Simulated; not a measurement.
# CdTe: Se on a Te site, part 2 of 3

What does Se on a Te site do to the electrons of CdTe (P3_121 host)? The defect is relaxed in a supercell and its densities are compared with the perfect crystal's.

DFT PBE, scalar-relativistic, plane waves, PAW.

## Step 4: The neutral defect

The input, input.yaml:

```yaml
crystal:
  lattice:
    - [13.872079, 0.0, 0.0]
    - [-6.936039, 12.013573, 0.0]
    - [0.0, 0.0, 10.500072]
  atoms:
    - { symbol: Cd, position: [0.1695755992, 0.0002597233, 0.3337761022] }
    - { symbol: Cd, position: [0.1683702129, 0.3320503904, 0.3337150814] }
    - { symbol: Cd, position: [0.169202719, 0.6681867844, 0.3330255416] }
    - { symbol: Cd, position: [0.5002122517, 2.91174e-05, 0.333424369] }
    - { symbol: Cd, position: [0.5005612733, 0.3319245425, 0.3331680246] }
    - { symbol: Cd, position: [0.5011620784, 0.6657846037, 0.3336560993] }
    - { symbol: Cd, position: [0.8360578525, 3.296e-06, 0.3332239035] }
    - { symbol: Cd, position: [0.8354063394, 0.3342418896, 0.3334880768] }
    - { symbol: Cd, position: [0.8364368176, 0.6683827483, 0.3332623869] }
    - { symbol: Cd, position: [-0.0011685324, 0.1685103275, 0.6666186788] }
    - { symbol: Cd, position: [0.0001787741, 0.5025860226, 0.666452253] }
    - { symbol: Cd, position: [0.0072728171, 0.8446616878, 0.6744835958], spin: 0.2 }
    - { symbol: Cd, position: [0.3258955301, 0.1607573796, 0.6751177214], spin: 0.2 }
    - { symbol: Cd, position: [0.333013871, 0.5012309133, 0.6666135685] }
    - { symbol: Cd, position: [0.3342615806, 0.8360525915, 0.6666895701] }
    - { symbol: Cd, position: [0.6661642203, 0.1695937845, 0.664903897] }
    - { symbol: Cd, position: [0.6667357734, 0.5021669906, 0.6674602427] }
    - { symbol: Cd, position: [0.6668898089, 0.834920591, 0.6655571775] }
    - { symbol: Cd, position: [0.1626120305, 0.1554526551, -0.0082259884], spin: 0.2 }
    - { symbol: Cd, position: [0.164210346, 0.4976711306, -0.0002567156] }
    - { symbol: Cd, position: [0.164173855, 0.8385696008, -0.0086997852], spin: 0.2 }
    - { symbol: Cd, position: [0.4984831399, 0.1641956899, 0.0005458958] }
    - { symbol: Cd, position: [0.4977636616, 0.4976541913, 0.000377688] }
    - { symbol: Cd, position: [0.4962694032, 0.8306984507, 0.0017987966] }
    - { symbol: Cd, position: [0.8325931318, 0.1657252126, 0.0016358658] }
    - { symbol: Cd, position: [0.8314226187, 0.4987542634, 0.0002124207] }
    - { symbol: Cd, position: [0.8299576232, 0.8313318444, 0.000270543] }
    - { symbol: Se, position: [0.1670251347, -3.57215e-05, 0.8333159551], spin: 0.2 }
    - { symbol: Te, position: [0.1672778214, 0.3317390395, 0.8334495219] }
    - { symbol: Te, position: [0.1673851368, 0.6680711583, 0.8332922994] }
    - { symbol: Te, position: [0.5019344217, 0.0004171594, 0.833329854] }
    - { symbol: Te, position: [0.499100386, 0.3316829347, 0.83339073] }
    - { symbol: Te, position: [0.5004474838, 0.666671142, 0.833662861] }
    - { symbol: Te, position: [0.8331107469, 0.0001289543, 0.8336694771] }
    - { symbol: Te, position: [0.83402364, 0.3335833284, 0.8334495167] }
    - { symbol: Te, position: [0.8359051424, 0.6687106821, 0.8333804573] }
    - { symbol: Te, position: [0.0022365283, 0.1651753708, 0.1647052115] }
    - { symbol: Te, position: [-0.0001304759, 0.5014205973, 0.1667713204] }
    - { symbol: Te, position: [0.0011676776, 0.8366490586, 0.1644734657] }
    - { symbol: Te, position: [0.3319112973, 0.1658063817, 0.1641641519] }
    - { symbol: Te, position: [0.3329079772, 0.5001789347, 0.1668779265] }
    - { symbol: Te, position: [0.331026858, 0.8370198688, 0.1648656445] }
    - { symbol: Te, position: [0.6670541611, 0.1676243938, 0.1678804939] }
    - { symbol: Te, position: [0.6667241473, 0.5010958054, 0.1675088756] }
    - { symbol: Te, position: [0.665643254, 0.8338763377, 0.1677935897] }
    - { symbol: Te, position: [0.1647762542, 0.1641186848, 0.5022513627] }
    - { symbol: Te, position: [0.1660109926, 0.4996252082, 0.4997787914] }
    - { symbol: Te, position: [0.1662381708, 0.8339547314, 0.502253516] }
    - { symbol: Te, position: [0.494521121, 0.1638365273, 0.5022166372] }
    - { symbol: Te, position: [0.4989873695, 0.4985164229, 0.5001050779] }
    - { symbol: Te, position: [0.499227608, 0.8324316606, 0.4990773015] }
    - { symbol: Te, position: [0.8322473111, 0.1661191288, 0.4988823946] }
    - { symbol: Te, position: [0.8327788741, 0.5002535046, 0.4998121151] }
    - { symbol: Te, position: [0.8368627082, 0.8351031577, 0.5024369241] }
magnetization:
  spin_polarized: true
basis:
  ecutwfc: 420
  fft_grid_basis: typed
kpoints:
  mp_grid: { grid: [3, 3, 1] }
hamiltonian:
  xc: pbe
  pseudopotentials: { kind: paw }
scf:
  occupations: { method: gaussian, width: 0.05 }
output:
  forces: true
  stress: false
  eigenvalues: true
  bader: true
  write_density: true
  volumetric_format: npy
  populations: true
```

Run with:

```bash
dft run input.yaml --threads 8 --pin off --max-ram 16384MiB --backend cpu --events-out ev --progress --plain --runs-dir out
```

What it wrote:

```text
Warning: RAYON_NUM_THREADS=8 ignored (pool sized by the plan → 8); use --threads N
[... 10 set-up lines as earlier in the session ...]
Crystal: 54 atoms, lattice volume = 1749.871 Å³
Basis set: ecut = 420 eV, 34145 PW (Γ), exchange–correlation on 192×192×144 points (8 copies of the dense FFT grid, shifted against one another)
Bands: 584, of which v1, the nominal top of the filled ones, is band 486 counted from 1 (485 counted from 0)
[... 2 set-up lines as earlier in the session ...]
Magnetic group: BNS 1.1 (UNI 1), of the structure as read, at distance tolerance 1.2e-4 Å
k-points: 5 of 9 (time reversal used)
[... 7 set-up lines as earlier in the session ...]
Initial density: superposition of atomic densities (chi_scale 0.1, normalization cell, long waves kept (reshape's long-wave potential 0.34 eV rms))
Starting moments: Σ|m| = 1 μB on 5 of 54 sites
[... 2 set-up lines as earlier in the session ...]
SCF iter   1: F=—  HF=-409847.825345 eV  |F-HF|=—  |Δ(HF+E_count)|=         —  Δρ=1.48e-2 (↑1.48e-2 ↓1.31e-2)  dr2=4.85e1  dr2_m=1.87e-1  M=0.125 μB ∫|m|=0.184 μB  β_m=0.30  ethr=3.10e-3  ⟨swp⟩=6.0  Hψ=20616  notcnv=0  defer=355
preconditioner: auto → Kerker (q_TF=auto, 2.474 Å⁻¹)  [metal: Δε(μ)=0.045 eV  Ē_g=10.474 eV  σ=0.050 eV  W_gap=0.46  n_scr=464 (ndim 8)  ℏωp=19.6 eV  f_vac=0.045  D(μ)=5.42/eV (n_scr^D=8)]
spin=Collinear: Kerker preconditioning applied to the charge; magnetization (m = ρ↑ − ρ↓) channel mixes plain (no charge-response kernel on spin).
SCF iter   2: F=—  HF=-409843.501649 eV  |F-HF|=—  |Δ(HF+E_count)|=    4.32e0  Δρ=1.10e-2 (↑1.10e-2 ↓9.83e-3)  dr2=2.76e1  dr2_m=9.64e-2  M=0.168 μB ∫|m|=0.189 μB  β_m=0.30  ethr=3.10e-3  ⟨swp⟩=1.5  Hψ=6941  notcnv=0  defer=536
preconditioner: auto → Resta (q_TF=auto, 2.474 Å⁻¹)  ε∞=4.4  [insulator: Δε(μ)=0.050 eV  Ē_g=10.577 eV  σ=0.050 eV  W_gap=0.52  n_scr=464 (ndim 8)  ℏωp=19.6 eV  f_vac=0.047  D(μ)=8.11/eV (n_scr^D=26)  ε∞_Penn≈4.4]
spin=Collinear: Resta preconditioning applied to the charge; magnetization (m = ρ↑ − ρ↓) channel mixes plain (no charge-response kernel on spin).
[... 5 lines left out ...]
spin-set hold released at iteration 6 (site moments contracting): the magnetisation degrees of freedom join the quasi-Newton model from the next iteration; the mixer history was flushed
[... 4 lines left out ...]
SCF iter  11: F=—  HF=-409837.046889 eV  |F-HF|=—  |Δ(HF+E_count)|=   2.81e-3  Δρ=2.92e-6 (↑2.90e-6 ↓2.92e-6)  dr2=9.07e-7  dr2_m=7.35e-9  M=-0.000 μB ∫|m|=0.000 μB  β_m=0.90  ethr=7.83e-10  ⟨swp⟩=2.0  Hψ=10372  notcnv=0  defer=896
SCF iter  12: F=—  HF=-409837.046890 eV  |F-HF|=—  |Δ(HF+E_count)|=   6.33e-7  Δρ=1.30e-6 (↑1.30e-6 ↓1.21e-6)  dr2=2.16e-7  dr2_m=3.85e-10  M=-0.000 μB ∫|m|=0.000 μB  β_m=0.86  ethr=9.33e-11  ⟨swp⟩=2.4  Hψ=8730  notcnv=0  defer=896
SCF iter  13: F=-409837.046890 eV  HF=-409837.046890 eV  |F-HF|=1.57e-9  |Δ(HF+E_count)|=   7.95e-8  Δρ=4.82e-7 (↑4.82e-7 ↓4.39e-7)  dr2=2.03e-8  dr2_m=1.17e-10  M=-0.000 μB ∫|m|=0.000 μB  ethr=1.03e-11  ⟨swp⟩=13.4  Hψ=34011  notcnv=0
SCF 1 converged in 13 iterations: F = -409837.046890 eV  dr2 = 2.03e-8
WARN: the starting moments were not kept: the SCF closed with an absolute magnetisation of 1.0e-5 μB, where they sum to 1 μB in size (5 sites). That is at most 0.1 of that sum. Measured as dr2_m measures the in/out step, that magnetisation stands 1.4e-12 eV from none, at or under the dr2_threshold of 1.0e-7 eV: it is no larger than a step whose dr2_m would equal this threshold. The system may hold no moment; this SCF shows only that its start led to no more than that. To try another start: raise the starting moments (crystal.atoms[].spin, magnetization.per_species, magnetization.initial_magnetization, or on a non-collinear deck that types none of these the spinor_matrix: blocks that start its atoms; where the total moment is fixed, keep their sum and leave initial_magnetization as it is; typed ones take the place of any that the run laid by itself, positive ones on a crystal's lanthanoids without a Hubbard term where scf.initial_density.shell_occupations: [] is typed) or, if the notice of its spin-set hold's release reads "site moments contracting" or "site moments show no strong build", lengthen the hold (scf.mixing.spin_hold: { on: { confirm: 4 } }). Each may lead to a state that holds a moment. A second SCF, from the converged charge density, with the starting moments and any scf.initial_density.shell_occupations laid on it anew, would have followed, and was not run: the deck does not ask for one (magnetization.retry_lost_moments is false, the default). To let it run, set magnetization.retry_lost_moments: true and run the deck again, where that key's refused combinations let it; where memory then withholds it, that run's warning says so.
SCF converged after 13 iterations
Magnetization: -0.0000 μB (486.0000 up, 486.0000 down)
Absolute magnetization: 0.0000 μB (∫|ρ↑−ρ↓|, with the PAW one-centre terms)
Spin contamination: 0.0000 ħ² per cell (⟨S²⟩ above its minimum at these occupations)
Per-site moments (μB) at R_I (Å): [(2.2348485382257524e-8, 1.1916350142471783), (1.8451338072875902e-8, 1.1951617228642848), (1.815809495813469e-8, 1.1944475273485131), (8.157537562917947e-9, 1.195475051422327), (1.857550578077122e-8, 1.1954899952965523), (1.0186631043375967e-8, 1.1924022953021527), (7.881180599172934e-9, 1.1964731069667467), (8.65363832821267e-9, 1.1923242612323335), (1.872817467284364e-8, 1.1942644715968322), (1.261963866754837e-8, 1.1930353251555936), (1.5498208154344353e-8, 1.1941156814757647), (1.3282099967174053e-7, 1.134149720059247), (1.3173672883199295e-7, 1.1428359267245307), (1.4894554371028357e-8, 1.1944428489389802), (1.405069806602607e-8, 1.1917550745045749), (1.797736986574429e-8, 1.1957977028830291), (2.082277657450793e-8, 1.194658461102471), (1.814963237412179e-8, 1.1945436241809737), (1.330180452816944e-7, 1.1339260026714302), (2.044853968909106e-8, 1.1951381133827206), (1.3170897488764338e-7, 1.142957213298835), (1.3498291977514471e-8, 1.1914745784622625), (1.631605487008485e-8, 1.1932321670849753), (1.832357506401472e-8, 1.195169988477826), (1.7950944099224647e-8, 1.1942255088554443), (1.5887962725050443e-8, 1.1941784986673707), (1.357208506234337e-8, 1.192170847104078), (-2.403015865754857e-7, 1.1339260026714302), (-1.308511812531023e-7, 1.1930353251555936), (-1.3356717808892113e-7, 1.1951246614223123), (-6.475753260159722e-8, 1.1923733998916675), (-1.332227685004794e-7, 1.1968367464119378), (-6.755394846138568e-8, 1.1960986213778468), (-6.722319035443257e-8, 1.195578489021637), (-6.569763862872114e-8, 1.1955347329527672), (-1.3313215085880426e-7, 1.192170847104078), (-9.258714673286153e-8, 1.1964731069667467), (-6.513389889951447e-8, 1.192456208573511), (-9.597392644687241e-8, 1.1926870793976516), (-9.33242119664245e-8, 1.1914745784622625), (-6.38038882066174e-8, 1.1932321670849753), (-9.473075771822913e-8, 1.1944475273485131), (-6.652339364055412e-8, 1.1942255088554443), (-8.765798960449167e-8, 1.1941784986673707), (-6.905196146223901e-8, 1.1924022953021527), (-9.568011514773336e-8, 1.1952896859218807), (-8.660235307586001e-8, 1.1944428489389802), (-9.234433737690264e-8, 1.1917550745045749), (-9.521929413784877e-8, 1.1954899952965523), (-6.492613240003371e-8, 1.1933672572395986), (-6.714566132259551e-8, 1.1945436241809737), (-6.599476488624707e-8, 1.1923242612323335), (-6.455220251710951e-8, 1.1941156814757647), (-9.175423406516291e-8, 1.196619272687544)]
Free energy (F): -409837.046890 eV
Harris-Foulkes:  -409837.046890 eV  (|F-HF|=1.57e-9)
Internal energy: -409837.033907 eV  (E = F + TS)
E sigma→0 (E₀):  -409837.040398 eV
Entropy (-TS):   -0.012983 eV (-0.240 meV/atom)
Fermi energy:    8.125769 eV
--- Per-component energies (eV) ---
  E_band       = -20872.899290
  E_kinetic    = 18417.580321
  E_local      = -138655.000157  (includes V_loc(G=0)·N_el)
  E_nonlocal   = -7756.156764
  E_hartree    = 70077.486139
  E_xc         = -8088.384070
  E_vxc        = -8763.749913  (∫ρ·V_xc dr)
  E_paw        = -233394.409352  (= ΣΔE_a)
  E_vpaw       = -24270.560083  (= ΣTr[D̂ρ^β])
  E_aug_tail   = -0.004943  (compensation charges beyond the density's cutoff)
  E_ewald      = -110438.145081
  E_smearing   = -0.012983  (= −TS)
  E_closure    = 0.000000  (closes the sum)
  Σ components = -409837.046890   (vs F -409837.046890, Δ=0.00e0)
--- Forces (eV/Å), atoms counted from 1 ---
  atom   1  Cd    -0.00759388    -0.00530344    -0.00316407
  atom   2  Cd    -0.00878315     0.00062849    -0.00734973
  atom   3  Cd    -0.00020140    -0.00349530    -0.00550416
  atom   4  Cd    -0.00212593     0.01208879     0.01159124
  atom   5  Cd     0.00279961    -0.00531636     0.00290590
  atom   6  Cd     0.00021179    -0.00971234     0.00247805
  atom   7  Cd     0.00718353    -0.00427735    -0.00221368
  atom   8  Cd    -0.00350334     0.00955995     0.00281226
  atom   9  Cd    -0.00282866     0.02420169     0.00365966
  atom  10  Cd    -0.01466131     0.00021717     0.00139032
  atom  11  Cd    -0.00638474    -0.00164359     0.00371748
  atom  12  Cd    -0.00767688    -0.00800441     0.00374392
  atom  13  Cd     0.00282715    -0.00748941     0.00194025
  atom  14  Cd     0.00395078    -0.00431190     0.00905044
  atom  15  Cd     0.01623686    -0.00434476    -0.00118174
  atom  16  Cd    -0.00266214     0.00376000    -0.00105778
  atom  17  Cd     0.00302638    -0.00050133     0.00185307
  atom  18  Cd     0.00640422    -0.00834642    -0.00494233
  atom  19  Cd    -0.01290001     0.01124509    -0.00384730
  atom  20  Cd     0.00064646     0.00196294     0.00457852
  atom  21  Cd     0.02367446     0.00540466     0.00206730
  atom  22  Cd     0.01286044     0.01064920    -0.00162747
  atom  23  Cd     0.00851874    -0.00667050    -0.01224409
  atom  24  Cd    -0.00550343    -0.00091427    -0.00221368
  atom  25  Cd     0.01304778     0.00339395     0.00650933
  atom  26  Cd    -0.00423187     0.01023048    -0.01152182
  atom  27  Cd    -0.01018641     0.00031709     0.00874870
  atom  28  Se     0.00469309     0.00289737    -0.00814498
  atom  29  Te     0.00375216    -0.01025612     0.00531288
  atom  30  Te     0.00083304     0.02010215     0.01180726
  atom  31  Te    -0.00647816    -0.01505265    -0.00020775
  atom  32  Te    -0.00026705     0.00434845     0.01117798
  atom  33  Te    -0.00056138     0.00513627    -0.00331610
  atom  34  Te     0.00282968     0.00382092    -0.00427832
  atom  35  Te    -0.00288204    -0.00413596    -0.00995350
  atom  36  Te     0.00165726    -0.00437683    -0.00620069
  atom  37  Te    -0.01254800    -0.00311459    -0.01007694
  atom  38  Te     0.02372373     0.00555996     0.00166903
  atom  39  Te    -0.01160360    -0.00802014     0.00764615
  atom  40  Te     0.00453364     0.00650109     0.00017393
  atom  41  Te    -0.01314216    -0.00112951     0.00101128
  atom  42  Te    -0.01024793    -0.01084092    -0.03079221
  atom  43  Te    -0.02050974    -0.00508613    -0.00606371
  atom  44  Te    -0.01013958    -0.01011825    -0.00385763
  atom  45  Te     0.02784467     0.00808427    -0.00588185
  atom  46  Te     0.01611994    -0.00671526     0.01255362
  atom  47  Te     0.00116753    -0.00696925    -0.02127504
  atom  48  Te    -0.01041358     0.00776683     0.01322647
  atom  49  Te     0.00965382    -0.00948120    -0.00200523
  atom  50  Te    -0.00882585     0.01125870     0.00148511
  atom  51  Te    -0.01196230     0.00625878     0.01441962
  atom  52  Te     0.00759735     0.00171024     0.01273186
  atom  53  Te     0.00677243    -0.01215833     0.01294640
  atom  54  Te    -0.00374045     0.00068201    -0.00428611
  max |Σ_I F_I| component: 1.57e-6 eV/Å
--- Band table (eV; the first three rows and the last of 10) ---
[... 4 lines left out ...]
--- Löwdin populations: 54 sites ---
  site symbol       q [e]    m [muB]
     0     Cd     18.9015     0.0000
     1     Cd     18.9049     0.0000
     2     Cd     18.9050     0.0000
     3     Cd     18.9038     0.0000
     4     Cd     18.9050     0.0000
     5     Cd     18.9005     0.0000
     6     Cd     18.9041     0.0000
     7     Cd     18.9003     0.0000
     8     Cd     18.9048     0.0000
     9     Cd     18.9015     0.0000
    10     Cd     18.9033     0.0000
    11     Cd     18.8891     0.0000
    12     Cd     18.8909     0.0000
    13     Cd     18.9036     0.0000
    14     Cd     18.9017     0.0000
    15     Cd     18.9044     0.0000
    16     Cd     18.9054     0.0000
    17     Cd     18.9045     0.0000
    18     Cd     18.8889     0.0000
    19     Cd     18.9056     0.0000
    20     Cd     18.8913     0.0000
    21     Cd     18.9014     0.0000
    22     Cd     18.9037     0.0000
    23     Cd     18.9045     0.0000
    24     Cd     18.9043     0.0000
    25     Cd     18.9033     0.0000
    26     Cd     18.9017     0.0000
    27     Se     16.9903    -0.0000
    28     Te     16.8812    -0.0000
    29     Te     16.8803    -0.0000
    30     Te     16.8902    -0.0000
    31     Te     16.8811    -0.0000
    32     Te     16.8846    -0.0000
    33     Te     16.8914    -0.0000
    34     Te     16.8844    -0.0000
    35     Te     16.8817    -0.0000
    36     Te     16.8782    -0.0000
    37     Te     16.8843    -0.0000
    38     Te     16.8898    -0.0000
    39     Te     16.8882    -0.0000
    40     Te     16.8844    -0.0000
    41     Te     16.8797    -0.0000
    42     Te     16.8870    -0.0000
    43     Te     16.8823    -0.0000
    44     Te     16.8856    -0.0000
    45     Te     16.8900    -0.0000
    46     Te     16.8824    -0.0000
    47     Te     16.8888    -0.0000
    48     Te     16.8797    -0.0000
    49     Te     16.8839    -0.0000
    50     Te     16.8866    -0.0000
    51     Te     16.8859    -0.0000
    52     Te     16.8838    -0.0000
    53     Te     16.8787    -0.0000
  spilling = 0.005840 (of n_electrons = 972.000000)
--- Bader charges: 54 sites ---
  site symbol  charge [e]  shift [e]    m [muB]
     0     Cd      0.5391     0.0002     0.0000
     1     Cd      0.5431     0.0002     0.0000
     2     Cd      0.5431     0.0002     0.0000
     3     Cd      0.5382     0.0002     0.0000
     4     Cd      0.5431     0.0002     0.0000
     5     Cd      0.5374     0.0002     0.0000
     6     Cd      0.5386     0.0002     0.0000
     7     Cd      0.5373     0.0002     0.0000
     8     Cd      0.5433     0.0002     0.0000
     9     Cd      0.5374     0.0002     0.0000
    10     Cd      0.5385     0.0002     0.0000
    11     Cd      0.5938     0.0004     0.0000
    12     Cd      0.5916     0.0003     0.0000
    13     Cd      0.5384     0.0002     0.0000
    14     Cd      0.5378     0.0002     0.0000
    15     Cd      0.5402     0.0002     0.0000
    16     Cd      0.5418     0.0002     0.0000
    17     Cd      0.5401     0.0002     0.0000
    18     Cd      0.5942     0.0004     0.0000
    19     Cd      0.5418     0.0002     0.0000
    20     Cd      0.5915     0.0003     0.0000
    21     Cd      0.5376     0.0002     0.0000
    22     Cd      0.5385     0.0002     0.0000
    23     Cd      0.5401     0.0002     0.0000
    24     Cd      0.5400     0.0002     0.0000
    25     Cd      0.5383     0.0002     0.0000
    26     Cd      0.5373     0.0002     0.0000
    27     Se     -0.7337     0.0009     0.0000
    28     Te     -0.5408     0.0002     0.0000
    29     Te     -0.5395     0.0002     0.0000
    30     Te     -0.5426     0.0002     0.0000
    31     Te     -0.5406     0.0002     0.0000
    32     Te     -0.5409     0.0002     0.0000
    33     Te     -0.5437     0.0002     0.0000
    34     Te     -0.5406     0.0002     0.0000
    35     Te     -0.5413     0.0002     0.0000
    36     Te     -0.5386     0.0002     0.0000
    37     Te     -0.5378     0.0002     0.0000
    38     Te     -0.5444     0.0002     0.0000
    39     Te     -0.5424     0.0002     0.0000
    40     Te     -0.5379     0.0002     0.0000
    41     Te     -0.5393     0.0002     0.0000
    42     Te     -0.5403     0.0002     0.0000
    43     Te     -0.5391     0.0002     0.0000
    44     Te     -0.5393     0.0002     0.0000
    45     Te     -0.5441     0.0002     0.0000
    46     Te     -0.5393     0.0002     0.0000
    47     Te     -0.5430     0.0002     0.0000
    48     Te     -0.5397     0.0002     0.0000
    49     Te     -0.5374     0.0002     0.0000
    50     Te     -0.5401     0.0002     0.0000
    51     Te     -0.5393     0.0002     0.0000
    52     Te     -0.5374     0.0002     0.0000
    53     Te     -0.5389     0.0002     0.0000
  estimated error of the sums over rays = 4.6e-4 e
```

Wall time 8.2 min (8 threads of Intel Xeon Platinum 8259CL at 2.50GHz (Skylake/Cascade Lake), shared host); peak memory 11 GiB.

Density of the defect cell less that of the perfect one in a lattice plane of the grid's cell (edges 13.87 and 10.50 Å, at 0.163 of the third edge), which holds Cd and Se and Te.

Ten even steps from '0' (-3.21 e/Å³) to '9' (12.10 e/Å³):
```
222332222222222222223222
212222222222222122222221
912222222122222122222221
222222222222222222222222
222222222222222222222222
222222222222222222222222
222222222222222222222222
222221222222222222212222
222212222222222222221222
222222222222222122222222
122222221122222122222222
222222222222222222222222
222222222222222222222222
222222222222222222222222
222201222222222222211222
222400222222222222201422
```
Columns run along the first of these edges and rows up along the second, over one cell in 24 and 16 even steps from the bottom left corner. Atoms in the plane (fractional): Cd at (0.00, 0.33), Cd at (0.33, 0.33), Cd at (0.67, 0.33), Cd at (0.16, 0.99), Cd at (0.50, 1.00), Cd at (0.84, 0.99), Se at (1.00, 0.83), Te at (0.33, 0.83), Te at (0.67, 0.83), Te at (0.16, 0.50), Te at (0.50, 0.50), Te at (0.83, 0.50).

(Continued in part 3 of 3.)
